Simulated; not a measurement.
**H₂ on a Zr(111) slab cut from the Im-3m phase: a line through a two-coordinate scan**

Aim: follow the energy of H₂ on a Zr(111) slab cut from the Im-3m phase (5 atoms of substrate and one adsorbate in a 1 × 1 cell) along one coordinate, height of the H2 axis above the plane of Zr5, with the other held at distance H6-H7 = 0.919 Å.

Computed with an electronic-structure code (DFT PBE, scalar-relativistic, plane waves, PAW, unless a step's input says otherwise).

6 further runs of the same task are left out: 6 set aside as unsound or not needed.

### Step 1. The starting structure

Symmetry: Cm, No. 8, monoclinic system. The conventional cell has a = 8.756 Å, b = 5.055 Å, c = 21.872 Å, α = 90.00°, β = 90.00°, γ = 90.00°. Zr (site symmetry m) is surrounded by 4 Zr at 2.70 to 3.10 Å. Around Zr (site symmetry m) lie 7 Zr at 2.84 to 3.10 Å. Zr (site symmetry m) is surrounded by 6 Zr at 3.02 to 3.05 Å. Around Zr (site symmetry m) lie 7 Zr at 2.70 to 3.15 Å. Zr (site symmetry m) is surrounded by 2 H at 1.79 Å. H (site symmetry m) has 1 H at 0.92 Å as nearest neighbours.

Coordinates:

```cif
data_structure
_symmetry_space_group_name_H-M 'Cm'
_symmetry_Int_Tables_number 8
_cell_length_a 8.7559
_cell_length_b 5.0552
_cell_length_c 21.8721
_cell_angle_alpha 90.000
_cell_angle_beta 90.000
_cell_angle_gamma 90.000
_cell_volume 968.11
loop_
_atom_site_label
_atom_site_type_symbol
_atom_site_symmetry_multiplicity
_atom_site_Wyckoff_symbol
_atom_site_fract_x
_atom_site_fract_y
_atom_site_fract_z
_atom_site_occupancy
Zr1 Zr 2 a 0.16667 0.50000 0.18288 1
Zr2 Zr 2 a 0.83333 0.50000 0.23006 1
Zr3 Zr 2 a 0.00000 0.00000 0.27028 1
Zr4 Zr 2 a 0.16667 0.50000 0.30623 1
Zr5 Zr 2 a 0.83333 0.50000 0.35991 1
H1 H 2 a 0.78085 0.50000 0.43901 1
H2 H 2 a 0.88581 0.50000 0.43901 1
```

This is the geometry of the first run shown, built on a cell relaxed beforehand with the same method.

### Step 2. The scan

Atoms count from 1 in the order of the input.

H2 lies flat over one site of a rigid substrate while its bond length and height are varied.

The axes are (1) distance H6-H7: 8 values from 0.650 to 2.650 Å; (2) height of the H2 axis above the plane of Zr5: 9 values from 0.45 to 3.60 Å.

Nothing else is relaxed. Points are written as (first, second).

### Step 3. Grid point (0.919 Å, 1.73 Å)

The cell repeats along c, and a dipole correction in the vacuum removes the field between the copies.

Input file input.yaml:

```yaml
crystal:
  lattice:
    - [5.0551939858, 0.0, 0.0]
    - [-2.5275969929, 4.3779264128, 0.0]
    - [0.0, 0.0, 21.8720672789]
  atoms:
    - { symbol: Zr, position: [0.6666666667, 0.3333333333, 0.1828816613] }
    - { symbol: Zr, position: [0.3333333333, 0.6666666667, 0.2300599704] }
    - { symbol: Zr, position: [0.0, 0.0, 0.2702766909] }
    - { symbol: Zr, position: [0.6666666667, 0.3333333333, 0.3062297178] }
    - { symbol: Zr, position: [0.3333333333, 0.6666666667, 0.3599141855] }
    - { symbol: H, position: [0.2808541506, 0.7191458494, 0.439010504] }
    - { symbol: H, position: [0.385812516, 0.614187484, 0.439010504] }
basis:
  ecutwfc: 420
kpoints:
  mp_grid: { grid: [6, 6, 1] }
hamiltonian:
  xc: pbe
scf:
  occupations: { method: gaussian, width: 0.1 }
output:
  forces: true
  eigenvalues: true
  write_density: true
  write_potential: true
  elf: true
  volumetric_format: npy
efield:
  axis: 3
  dipole_correction: true
  ramp_width: 0.04
```

The run is started by

```
$ dft run input.yaml --threads 1 --pin off --max-ram 3072MiB --backend cpu --events-out ev --progress --plain --runs-dir out
```

Output:

```text
Warning: RAYON_NUM_THREADS=1 ignored (pool sized by the plan → 1); use --threads N
Engine: dft, x86_64-unknown-linux-gnu
Pseudopotentials: kind: paw
Pseudopotential: Zr, paw, valence charge 12, recommended cutoff 420 eV (normal), Zr.paw
Pseudopotential: H, paw, valence charge 1, recommended cutoff 420 eV (normal), H.paw
Functional definition: PBE
  parameter kappa = 0.804
  parameter beta = 0.06672455060314922
  exchange = pbe_x(kappa = kappa, mu = beta*pi^2/3)
  correlation = pbe_c(beta = beta)
Crystal: 7 atoms, lattice volume = 484.057 Å³
Basis set: ecut = 420 eV, 9571 PW (Γ), exchange–correlation on 72×72×300 points (8 copies of the dense FFT grid, shifted against one another)
Bands: 38, of which v1, the nominal top of the filled ones, is band 31 counted from 1 (30 counted from 0)
Symmetry: 2 space group operations
Space group: Cm (ITA 8), of the structure as read, at distance tolerance 7.9e-5 Å
k-points: 13 of 36 (time reversal used)
Non-local potential: Zr, projectors of the file, l = 0: 3, l = 1: 2, l = 2: 2, l = 3: 2
Non-local potential: H, projectors of the file, l = 0: 2, l = 1: 1
PAW form: soft (Blöchl's): semilocal exchange-correlation on the pseudo side does not see the compensation charge
PAW one-centre angular grid: Zr, 590 points (default); XC on 64 Gauss nodes
PAW one-centre angular grid: H, 110 points (default); XC on 64 Gauss nodes
Initial density: superposition of atomic densities (neutral atoms: chi_scale 0, normalization atom), corrected by the library's trained network
Initial wavefunctions: pseudopotential atomic-orbital guess
Functional: x = pbe(κ = 0.804, μ = 0.2195149727645171), c = pbe(β = 0.06672455060314922)
SCF iter   1: F=—  HF=-20944.958421 eV  |F-HF|=—  |Δ(HF+E_count)|=         —  Δρ=5.93e-3  dr2=2.39e-1  ethr=1.77e-3  p=-0.022 e·Å  D=-8.17e-3 V/Å  ΔV_dip=0.18 eV  dr2_dipole=1.01e-2  V_vac-E_F(+/−)=3.49/3.31 eV  ⟨swp⟩=8.5  Hψ=2265  notcnv=0
efield: sawtooth ramp at fractional position 0.7909 (placed from the atoms, in the widest stretch of the axis that holds none; the zero of the levels goes with the place), width 0.0400; the density the first Hamiltonian is built on has a dipole p = -0.022 e·Å; the dipole correction subtracts the counter field D = -8.17e-3 V/Å, which shifts the + side's vacuum level by +0.18 eV against the − side's; the planar-averaged density in the ramp window peaks in size at 3.0e-5 e/Å³
preconditioner: auto → LDOS  [metal: Δε(μ)=0.024 eV  Ē_g=2.685 eV  σ=0.100 eV  W_gap=0.14  n_scr=66 (ndim 8)  ℏωp=7.9 eV  f_vac=0.628  D(μ)=8.59/eV (n_scr^D=54)  β→1.0]
SCF iter   2: F=—  HF=-20944.968751 eV  |F-HF|=—  |Δ(HF+E_count)|=   1.03e-2  Δρ=2.14e-3  dr2=7.84e-2  ethr=3.86e-4  p=-0.071 e·Å  D=-2.67e-2 V/Å  ΔV_dip=0.58 eV  dr2_dipole=1.17e-2  V_vac-E_F(+/−)=3.85/3.26 eV  ⟨swp⟩=2.0  Hψ=831  notcnv=0  defer=1
SCF iter   3: F=—  HF=-20944.967211 eV  |F-HF|=—  |Δ(HF+E_count)|=   1.54e-3  Δρ=6.73e-4  dr2=8.99e-3  ethr=1.26e-4  p=-0.078 e·Å  D=-2.93e-2 V/Å  ΔV_dip=0.64 eV  dr2_dipole=9.30e-4  V_vac-E_F(+/−)=3.90/3.26 eV  ⟨swp⟩=1.7  Hψ=581  notcnv=0  defer=1
SCF iter   4: F=—  HF=-20944.967449 eV  |F-HF|=—  |Δ(HF+E_count)|=   2.39e-4  Δρ=2.83e-4  dr2=4.62e-4  ethr=1.45e-5  p=-0.080 e·Å  D=-3.00e-2 V/Å  ΔV_dip=0.66 eV  dr2_dipole=1.09e-7  V_vac-E_F(+/−)=3.91/3.26 eV  ⟨swp⟩=2.3  Hψ=616  notcnv=0  defer=1
SCF iter   5: F=—  HF=-20944.967436 eV  |F-HF|=—  |Δ(HF+E_count)|=   1.35e-5  Δρ=9.01e-5  dr2=6.31e-5  ethr=7.45e-7  p=-0.080 e·Å  D=-3.00e-2 V/Å  ΔV_dip=0.66 eV  dr2_dipole=8.14e-7  V_vac-E_F(+/−)=3.92/3.26 eV  ⟨swp⟩=2.3  Hψ=875  notcnv=0  defer=1
SCF iter   6: F=—  HF=-20944.967316 eV  |F-HF|=—  |Δ(HF+E_count)|=   1.20e-4  Δρ=2.78e-5  dr2=6.36e-6  ethr=1.02e-7  p=-0.080 e·Å  D=-3.01e-2 V/Å  ΔV_dip=0.66 eV  dr2_dipole=3.31e-9  V_vac-E_F(+/−)=3.92/3.26 eV  ⟨swp⟩=2.6  Hψ=899  notcnv=0  defer=1
SCF iter   7: F=—  HF=-20944.967317 eV  |F-HF|=—  |Δ(HF+E_count)|=   1.49e-6  Δρ=1.04e-5  dr2=1.10e-6  ethr=1.03e-8  p=-0.080 e·Å  D=-3.00e-2 V/Å  ΔV_dip=0.66 eV  dr2_dipole=7.42e-9  V_vac-E_F(+/−)=3.92/3.26 eV  ⟨swp⟩=2.4  Hψ=799  notcnv=0  defer=1
SCF iter   8: F=—  HF=-20944.967318 eV  |F-HF|=—  |Δ(HF+E_count)|=   4.46e-7  Δρ=4.08e-6  dr2=1.91e-7  ethr=1.78e-9  p=-0.080 e·Å  D=-3.00e-2 V/Å  ΔV_dip=0.66 eV  dr2_dipole=8.73e-9  V_vac-E_F(+/−)=3.92/3.26 eV  ⟨swp⟩=2.1  Hψ=725  notcnv=0  defer=1
SCF iter   9: F=-20944.967318 eV  HF=-20944.967318 eV  |F-HF|=1.92e-8  |Δ(HF+E_count)|=   5.69e-8  Δρ=1.36e-6  dr2=2.05e-8  ethr=1.61e-10  p=-0.080 e·Å  D=-3.00e-2 V/Å  ΔV_dip=0.66 eV  dr2_dipole=4.28e-12  V_vac-E_F(+/−)=3.92/3.26 eV  ⟨swp⟩=13.2  Hψ=3626  notcnv=0
SCF 1 converged in 9 iterations: F = -20944.967318 eV  dr2 = 2.05e-8
WARN: The input density's exchange-correlation potential varies sharply where the density is thin. Do not read a vacuum level from v_tot or v_xc, or from such a field of the output density. On a cell that repeats whose density bears no net charge and no dipole along the vacuum's axis use v_es (v_loc + v_h of the components); under efield.dipole_correction with no amplitude use v_es + v_field, which holds any external_charges[].barrier, or the levels of the report's work_function block, which leave it out; under a non-zero efield.amplitude the vacuum is tilted and has no level; on a cell that repeats and bears such a dipole with no correction it is tilted too, and efield.dipole_correction with no amplitude gives each side of its ramp a level where efield: is served; in a cell that repeats whose density bears a net charge (total_charge, or a fill off its count) it is curved and has none; of a slab under crystal.periodic whose density bears no net charge use v_es, which has a level on each side, short of where the two are joined; of another it falls or rises all the way out and has none; of a slab beside external_charges read slab_vacuum_level instead, which it has where they leave it neutral. The grid or the basis barely resolves most such structure, and the values can differ between equally converged runs; as a rule a tighter scf.convergence.dr2_threshold does not remove it. Where the density itself ripples (under the LDA too) a higher basis.ecutwfc lessens it. The files hold the spikes' plane waves up to the density's cutoff. Files: v_tot and the like, and their columns of v_z.tsv (output.write_potential); v_xc and the like, and their columns of v_comp_z.tsv (output.write_potential_components); where files of the output density stand in their place, no point of their own thin density is over the threshold below, and this is of outcome.potential() and, of a run that writes arrays (npy), the arrays of these names. Measured: with its Gaussian average of σ = 0.25 Å subtracted twice, the exchange-correlation potential is over 0.1 eV at 7 of the grid points where the equally averaged density (valence and model cores) is under 1e-3 e/Å³, and 0.120 eV at the most among them, at an averaged density of 6.5e-8 e/Å³. See output.write_potential in the manual, Limitations
SCF converged after 9 iterations
Free energy (F): -20944.967318 eV
Harris-Foulkes:  -20944.967318 eV  (|F-HF|=1.92e-8)
Internal energy: -20944.921378 eV  (E = F + TS)
E sigma→0 (E₀):  -20944.944348 eV
Entropy (-TS):   -0.045939 eV (-6.563 meV/atom)
Fermi energy:    0.709096 eV
Dipole field:    D = -0.029996 V/Å  (p = -0.080241 e·Å, saw-weighted, corrected)
Work function:   Φ+ = 3.9204 eV   Φ− = 3.2643 eV
Levels:          The Fermi level and band energies are counted from a zero that moves with the ramp; work functions are not
--- Per-component energies (eV) ---
  E_band       = -1287.157278
  E_kinetic    = 1689.245171
  E_local      = -36759.455266  (includes V_loc(G=0)·N_el)
  E_nonlocal   = 410.784075
  E_hartree    = 17374.970322
  E_xc         = -820.660015
  E_vxc        = -970.385626  (∫ρ·V_xc dr)
  E_paw        = -14773.116080  (= ΣΔE_a)
  E_vpaw       = -405.829465  (= ΣTr[D̂ρ^β])
  E_aug_tail   = -0.002358  (compensation charges beyond the density's cutoff)
  E_efield     = 0.001203  (sawtooth field / dipole correction)
  E_vefield    = -1.446398  (∫n·V_field dr)
  E_ewald      = 11933.311569
  E_smearing   = -0.045939  (= −TS)
  E_closure    = -0.000000  (closes the sum)
  Σ components = -20944.967318   (vs F -20944.967318, Δ=0.00e0)
--- Forces (eV/Å), atoms counted from 1 ---
  atom   1  Zr    -0.03303486     0.01907269    -0.83331309
  atom   2  Zr     0.03284910    -0.01896544     0.33296874
  atom   3  Zr    -0.05443403     0.03142750    -0.16185861
  atom   4  Zr    -0.03815751     0.02203025     0.23410272
  atom   5  Zr     0.05977676    -0.03451213    -3.59275868
  atom   6  H      0.58961478    -0.34041425     2.00824163
  atom   7  H     -0.55661695     0.32136295     2.01265535
  max |Σ_I F_I| component: 3.81e-5 eV/Å
--- Band table (eV; the first three rows and the last of 13) ---
  k-point 0: bands = ["-48.2886", "-48.1744", "-47.9178", "-47.7154", "-47.5482", "-26.6480", "-26.5687", "-26.4070", "-26.3970", "-26.3261", "-26.2410", "-26.1864", "-26.1767", "-25.9262", "-25.7454", "-25.7410", "-25.7300", "-25.4135", "-25.3962", "-25.3925", "-7.3313", "-3.6322", "-1.4458", "-1.3947", "-1.3590", "-0.3542", "-0.2406", "-0.0010", "0.3090", "0.4746", "0.4970", "0.6966", "0.7019", "1.0573", "1.3941", "1.5124", "1.6208", "2.9020"]
  k-point 1: bands = ["-48.2868", "-48.1735", "-47.9125", "-47.7202", "-47.5517", "-26.6585", "-26.5800", "-26.4471", "-26.4219", "-26.3247", "-26.2588", "-26.1396", "-26.1125", "-25.9517", "-25.7369", "-25.7189", "-25.6824", "-25.4623", "-25.4134", "-25.3853", "-7.3172", "-3.3469", "-1.4263", "-1.2840", "-1.1933", "-0.6512", "-0.3044", "-0.0694", "0.1298", "0.4159", "0.4916", "0.8655", "0.9846", "1.1432", "1.3781", "1.5507", "1.8553", "2.5587"]
  k-point 2: bands = ["-48.2833", "-48.1718", "-47.9006", "-47.7310", "-47.5589", "-26.6841", "-26.6013", "-26.5162", "-26.3999", "-26.3268", "-26.2693", "-26.0877", "-26.0588", "-25.9561", "-25.7234", "-25.6669", "-25.6550", "-25.5400", "-25.4285", "-25.3760", "-7.2900", "-2.5928", "-1.4363", "-1.2484", "-0.8828", "-0.6300", "-0.4366", "-0.2358", "0.1365", "0.1748", "0.5335", "0.8651", "0.9414", "1.2548", "1.4481", "1.5845", "2.0042", "2.4561"]
  k-point 12: bands = ["-48.2816", "-48.1710", "-47.8937", "-47.7372", "-47.5626", "-26.6981", "-26.6100", "-26.5498", "-26.3621", "-26.3420", "-26.2380", "-26.0885", "-26.0545", "-25.9454", "-25.7679", "-25.6718", "-25.6175", "-25.5421", "-25.4287", "-25.3712", "-7.2671", "-1.9192", "-1.5051", "-1.4365", "-0.8991", "-0.4196", "-0.3866", "-0.2020", "-0.0918", "0.3910", "0.5211", "0.5608", "0.7358", "0.9591", "1.3000", "1.6194", "2.3034", "2.4583"]
```

Run time: 31 s. Hardware: 1 thread of Intel Xeon Platinum 8259CL at 2.50GHz (Skylake/Cascade Lake), shared host; peak memory 0.73 GiB.

This gives work function 3.92 eV (top face), 3.26 eV (bottom face); dipole along +c -0.080 e·Å per cell.

Plane-averaged electrostatic potential energy of an electron across the slab, counted from the Fermi level:

(z (Å), V (eV)): (0.00, 3.26), (0.29, 3.26), (0.58, 3.25), (0.87, 3.24), (1.17, 3.22), (1.46, 3.18), (1.75, 3.10), (2.33, 2.71), (2.62, 2.24), (2.92, 1.38), (3.21, -0.30), (3.50, -3.17), (3.79, -5.96), (4.08, -7.58), (4.37, -8.29), (4.67, -8.62), (4.96, -9.00), (5.25, -9.73), (5.54, -10.31), (6.12, -10.98), (6.42, -10.77), (6.71, -9.41), (7.00, -7.94), (7.29, -7.10), (7.58, -7.00), (7.87, -6.64), (8.17, -4.80), (8.46, -1.81), (8.75, 0.83), (9.04, 2.09), (9.33, 1.88), (9.92, 2.55), (10.21, 3.42), (10.50, 3.72), (10.79, 3.84), (11.08, 3.88), (11.37, 3.90), (11.67, 3.91), (11.96, 3.92), (12.25, 3.92), (12.54, 3.92), (12.83, 3.92), (13.12, 3.92), (13.71, 3.92), (14.00, 3.92), (14.29, 3.92), (14.58, 3.92), (14.87, 3.92), (15.16, 3.92), (15.46, 3.92)

Axes a, b and c in the maps are those of this run's conventional cell (a, b, c = 8.756, 5.055, 21.872 Å).

Density in a lattice plane of the grid's cell (edges 8.76 and 21.87 Å, at 0.000 of the third edge), which holds Zr and H.

Ten even steps from '0' (0.00 e/Å³) to '9' (4.04 e/Å³):
```
0000000000
0000000000
0000000000
0000000000
0000000000
0000000000
0000000000
0000000000
0000000000
0000000000
0002200000
0002100000
0009600100
6100007901
9108400001
0005205900
0000002400
0000000000
0000000000
0000000000
```
Columns run along the first of these edges and rows up along the second, over one cell in 10 and 20 even steps from the bottom left corner. Atoms in the plane (fractional): Zr at (0.67, 0.18), Zr at (0.33, 0.23), Zr at (0.00, 0.27), Zr at (0.67, 0.31), Zr at (0.33, 0.36), H at (0.28, 0.44), H at (0.39, 0.44).

ELF in the same plane.

Ten even steps from ' ' (0.00) to '@' (1.00):
```
                    
                    
                    
                    
                    
                    
                    
                    
                    
    ..==--          
  ..%%@@@@++....    
::::::----::--------
..==..++##..::==::==
##::++..::--##++..::
##==..####----::++--
  --..##++::####..--
::====::::..++##..--
  ..........        
                    
                    
```
Columns run along the first of these edges and rows up along the second, over one cell in 10 and 20 even steps from the bottom left corner. Atoms in the plane (fractional): Zr at (0.67, 0.18), Zr at (0.33, 0.23), Zr at (0.00, 0.27), Zr at (0.67, 0.31), Zr at (0.33, 0.36), H at (0.28, 0.44), H at (0.39, 0.44).

Both are smooth fields of the valence electrons: close to the nuclei they are not physical.

Maxima of ELF outside the ion cores: 1.00 at H; 0.65 between the atoms, 1.8 Å from Zr; 0.57 outside the outer layer, 2.1 Å from Zr.

### Step 4. Point (0.919 Å, 2.05 Å)

input.yaml, as its differences from that of step 3:

```diff
@@ -11,4 +11,4 @@
     - { symbol: Zr, position: [0.3333333333, 0.6666666667, 0.3599141855] }
-    - { symbol: H, position: [0.2808541506, 0.7191458494, 0.439010504] }
-    - { symbol: H, position: [0.385812516, 0.614187484, 0.439010504] }
+    - { symbol: H, position: [0.2808541506, 0.7191458494, 0.4536410369] }
+    - { symbol: H, position: [0.385812516, 0.614187484, 0.4536410369] }
 basis:
@@ -24,6 +24,2 @@
   eigenvalues: true
-  write_density: true
-  write_potential: true
-  elf: true
-  volumetric_format: npy
 efield:
```

The run is started by

```
$ dft run input.yaml --threads 1 --pin off --max-ram 3072MiB --backend cpu --events-out ev --progress --plain --runs-dir out
```

Output (excerpt; [...] marks lines left out):

```text
Warning: RAYON_NUM_THREADS=1 ignored (pool sized by the plan → 1); use --threads N
[...]
Pseudopotentials: kind: paw
Pseudopotential: Zr, paw, valence charge 12, recommended cutoff 420 eV (normal), Zr.paw
Pseudopotential: H, paw, valence charge 1, recommended cutoff 420 eV (normal), H.paw
Functional definition: PBE
[...]
Crystal: 7 atoms, lattice volume = 484.057 Å³
Basis set: ecut = 420 eV, 9571 PW (Γ), exchange–correlation on 72×72×300 points (8 copies of the dense FFT grid, shifted against one another)
Bands: 38, of which v1, the nominal top of the filled ones, is band 31 counted from 1 (30 counted from 0)
Symmetry: 2 space group operations
Space group: Cm (ITA 8), of the structure as read, at distance tolerance 7.9e-5 Å
k-points: 13 of 36 (time reversal used)
[...]
SCF converged after 9 iterations
Free energy (F): -20945.592625 eV
[...]
E sigma→0 (E₀):  -20945.571461 eV
Entropy (-TS):   -0.042330 eV (-6.047 meV/atom)
Fermi energy:    0.901186 eV
Dipole field:    D = -0.009051 V/Å  (p = -0.024211 e·Å, saw-weighted, corrected)
Work function:   Φ+ = 3.4471 eV   Φ− = 3.2491 eV
Levels:          The Fermi level and band energies are counted from a zero that moves with the ramp; work functions are not
[...]
--- Forces (eV/Å), atoms counted from 1 ---
  atom   1  Zr    -0.02024872     0.01169060    -0.80951872
  atom   2  Zr     0.02190424    -0.01264642     0.43819734
  atom   3  Zr    -0.01440700     0.00831789    -0.05511436
  atom   4  Zr    -0.03847114     0.02221132     0.11113341
  atom   5  Zr     0.02381116    -0.01374738    -0.26468490
  atom   6  H      1.65985322    -0.95831670     0.29222849
  atom   7  H     -1.63244212     0.94249090     0.28783555
[...]
--- Band table (eV; the first three rows and the last of 13) ---
[...]
```

Run time: 19 s. Hardware: 1 thread of Intel Xeon Platinum 8259CL at 2.50GHz (Skylake/Cascade Lake), shared host; peak memory 0.72 GiB.

Read from this run: work function 3.45 eV (top face), 3.25 eV (bottom face); dipole along +c -0.024 e·Å per cell.

### Step 5. The run at (0.919 Å, 2.60 Å)

input.yaml, as its differences from that of step 4:

```diff
@@ -11,4 +11,4 @@
     - { symbol: Zr, position: [0.3333333333, 0.6666666667, 0.3599141855] }
-    - { symbol: H, position: [0.2808541506, 0.7191458494, 0.4536410369] }
-    - { symbol: H, position: [0.385812516, 0.614187484, 0.4536410369] }
+    - { symbol: H, position: [0.2808541506, 0.7191458494, 0.4787872653] }
+    - { symbol: H, position: [0.385812516, 0.614187484, 0.4787872653] }
 basis:
```

The run is started by

```
$ dft run input.yaml --threads 1 --pin off --max-ram 3072MiB --backend cpu --events-out ev --progress --plain --runs-dir out
```

Output (excerpt; [...] marks lines left out):

```text
Warning: RAYON_NUM_THREADS=1 ignored (pool sized by the plan → 1); use --threads N
[...]
Pseudopotentials: kind: paw
Pseudopotential: Zr, paw, valence charge 12, recommended cutoff 420 eV (normal), Zr.paw
Pseudopotential: H, paw, valence charge 1, recommended cutoff 420 eV (normal), H.paw
Functional definition: PBE
[...]
Crystal: 7 atoms, lattice volume = 484.057 Å³
Basis set: ecut = 420 eV, 9571 PW (Γ), exchange–correlation on 72×72×300 points (8 copies of the dense FFT grid, shifted against one another)
Bands: 38, of which v1, the nominal top of the filled ones, is band 31 counted from 1 (30 counted from 0)
Symmetry: 2 space group operations
Space group: Cm (ITA 8), of the structure as read, at distance tolerance 7.9e-5 Å
k-points: 13 of 36 (time reversal used)
[...]
SCF converged after 9 iterations
Free energy (F): -20945.543182 eV
[...]
E sigma→0 (E₀):  -20945.522746 eV
Entropy (-TS):   -0.040873 eV (-5.839 meV/atom)
Fermi energy:    1.069126 eV
Dipole field:    D = 0.009083 V/Å  (p = 0.024297 e·Å, saw-weighted, corrected)
Work function:   Φ+ = 3.0441 eV   Φ− = 3.2428 eV
Levels:          The Fermi level and band energies are counted from a zero that moves with the ramp; work functions are not
[...]
--- Forces (eV/Å), atoms counted from 1 ---
  atom   1  Zr    -0.00776663     0.00448407    -0.76419903
  atom   2  Zr     0.00904778    -0.00522374     0.59289350
  atom   3  Zr     0.00539987    -0.00311762     0.00107418
  atom   4  Zr    -0.02470983     0.01426623     0.01698730
  atom   5  Zr     0.00673268    -0.00388711     0.45464801
  atom   6  H      2.51098428    -1.44971745    -0.14890263
  atom   7  H     -2.49968715     1.44319505    -0.15231355
[...]
--- Band table (eV; the first three rows and the last of 13) ---
[...]
```

It took 22 s on 1 thread of Intel Xeon Platinum 8259CL at 2.50GHz (Skylake/Cascade Lake), shared host; peak memory 0.72 GiB.

From the log: work function 3.04 eV (top face), 3.24 eV (bottom face); dipole along +c 0.024 e·Å per cell.

[end of part 1 of 2]
